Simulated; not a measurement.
# NiHg: ground-state runs

What state does NiHg reach in the cell shown? Runs: free moments from the typed start. Methods of the runs shown: PAW.

Computed with an electronic-structure code (DFT, LDA, PAW with the program's default frozen-core files, scalar-relativistic, unless a step's input says otherwise).

### 1 The structure to begin with

It takes space group P4/mmm (No. 123, tetragonal). The conventional cell has a = 2.984 Å, b = 2.984 Å, c = 3.140 Å, α = 90.00°, β = 90.00°, γ = 90.00°. Around Ni (site symmetry 4/mmm) lie 8 Hg at 2.63 Å and 4 Ni at 2.98 Å. Hg (site symmetry 4/mmm) has 8 Ni at 2.63 Å and 4 Hg at 2.98 Å as nearest neighbours.

As a file:

```cif
data_structure
_symmetry_space_group_name_H-M 'P 1'
_symmetry_Int_Tables_number 1
_cell_length_a 2.9840
_cell_length_b 2.9840
_cell_length_c 3.1400
_cell_angle_alpha 90.000
_cell_angle_beta 90.000
_cell_angle_gamma 90.000
_cell_volume 27.96
loop_
_atom_site_label
_atom_site_type_symbol
_atom_site_fract_x
_atom_site_fract_y
_atom_site_fract_z
_atom_site_occupancy
Ni1 Ni 0.50000 0.50000 0.50000 1
Hg1 Hg 0.00000 0.00000 0.00000 1
```

Atoms are numbered in the order of the input: Ni1, Hg2.

### 2 Free moments from the typed start, PAW

input.yaml

```yaml
crystal:
  lattice:
    - [2.9839906166, 0.0, 0.0]
    - [0.0, 2.9839906166, 0.0]
    - [0.0, 0.0, 3.14]
  atoms:
    - { symbol: Ni, position: [0.5, 0.5, 0.5], spin: 1.5 }
    - { symbol: Hg, position: [0.0, 0.0, 0.0] }
magnetization:
  spin_polarized: true
kpoints:
  mp_grid: { grid: [11, 11, 11] }
scf:
  occupations: { method: fermi_dirac, width: 0.1 }
  lower_state_search: "off"
hamiltonian:
  xc: lda
  pseudopotentials: { kind: paw }
output:
  forces: true
  stress: true
  eigenvalues: true
```

The run is started by

```console
$ dft run input.yaml --threads 2 --pin off --max-ram 4096MiB --backend cpu --events-out ev --progress --plain --runs-dir out
```

The log of the run (excerpt; [...] marks lines left out):

```text
[...]
Pseudopotentials: kind: paw
Pseudopotential: Ni, paw, valence charge 18, recommended cutoff 420 eV (normal)
Pseudopotential: Hg, paw, valence charge 20, recommended cutoff 420 eV (normal)
Functional definition: SPW92
[...]
Crystal: 2 atoms, lattice volume = 27.959 Å³
Basis set: ecut = 420 eV, 535 PW (Γ)
Bands: 24, of which v1, the nominal top of the filled ones, is band 19 counted from 1 (18 counted from 0)
Symmetry: 16 space group operations
Space group: P4/mmm (ITA 123), of the structure as read, at distance tolerance 3.0e-5 Å
Magnetic group: BNS 123.339 (UNI 999), of the structure as read, at distance tolerance 3.0e-5 Å
k-points: 126 of 1331
[...]
Starting moments: Σ|m| = 1.5 μB on 1 of 2 sites
[...]
SCF iter   1: F=—  HF=-19297.923253 eV  |F-HF|=—  |Δ(HF+E_count)|=         —  Δρ=2.29e-1 (↑4.87e-2 ↓2.29e-1)  dr2=1.66e1  dr2_m=3.10e0  M=0.146 μB ∫|m|=0.223 μB  β_m=0.30  ethr=3.10e-3  ⟨swp⟩=4.8  Hψ=22053  notcnv=0
[...]
spin-set hold released at iteration 6 (site moments contracting): the magnetisation degrees of freedom join the quasi-Newton model from the next iteration; the mixer history was flushed
[...]
SCF iter  16: F=-19295.633673 eV  HF=-19295.633673 eV  |F-HF|=0.00e0  |Δ(HF+E_count)|=  2.00e-10  Δρ=9.93e-8 (↑6.59e-8 ↓9.93e-8)  dr2=1.20e-12  dr2_m=1.07e-12  M=-0.000 μB ∫|m|=0.000 μB  ethr=4.42e-12  ⟨swp⟩=1.3  Hψ=13781  notcnv=0
WARN: the starting moments were not kept: the SCF closed with an absolute magnetisation of 9.3e-7 μB, where they sum to 1.5 μB in size (1 site). That is at most 0.1 of that sum. Measured as dr2_m measures the in/out step, that magnetisation stands 1.3e-12 eV from none, at or under the [...]
SCF converged after 16 iterations
Magnetization: -0.0000 μB (19.0000 up, 19.0000 down)
Absolute magnetization: 0.0000 μB (∫|ρ↑−ρ↓|, with the PAW one-centre terms)
Spin contamination: 0.0000 ħ² per cell (⟨S²⟩ above its minimum at these occupations)
Per-site moments (μB) at R_I (Å): [(-6.237191050132102e-7, 1.0848828421752872), (1.0826998282822004e-8, 1.0848828421752872)]
Free energy (F): -19295.633673 eV
[...]
E sigma→0 (E₀):  -19295.614965 eV
Entropy (-TS):   -0.037416 eV (-18.708 meV/atom)
Fermi energy:    20.307878 eV
[...]
--- Forces (eV/Å), atoms counted from 1 ---
  atom   1  Ni     0.00000000    -0.00000000    -0.00000000
  atom   2  Hg    -0.00000000     0.00000000     0.00000000
[...]
--- Stress (GPa, compression-positive) ---
        3.802495      -0.000000      -0.000000
       -0.000000       3.802495      -0.000000
       -0.000000      -0.000000       3.221831
  P = ⅓ Tr σ = 3.6089 GPa (36.089 kbar)
--- Band table (eV; the first three rows and the last of 252) ---
  k-point 0 ↑: bands = ["-95.3313", "-81.5650", "-43.6089", "-43.6055", "-43.6055", "-42.4172", "-42.4172", "-42.4117", "9.3178", "11.3028", "11.4359", "13.3380", "13.3380", "13.5152", "18.6184", "18.7879", "19.5476", "19.5476", "19.5547", "25.4911", "27.1544", "27.1544", "31.9490", "34.4020"]
[...]
```

It took 4.9 s on 2 threads of Intel Xeon Platinum 8488C (Sapphire Rapids), shared host; peak memory 0.46 GiB.

In short: total moment 0.00 μB; site moments Ni1 0.00, Hg2 0.00 μB; pressure 3.61 GPa; no gap.

### 3 Summary of results

| quantity | value |
| --- | --- |
| free moments from the typed start (PAW) | pressure 3.61 GPa; largest moment 0.00 μB; gap none |

**Reading.** This start lost its moments, so the planned magnetic runs were dropped; another start might keep them. Bands cross the Fermi level: the crystal is a metal at this level. Spin-orbit coupling is left out, though the cell holds Hg; in elements this heavy it can shift bands and gaps by tenths of an eV.
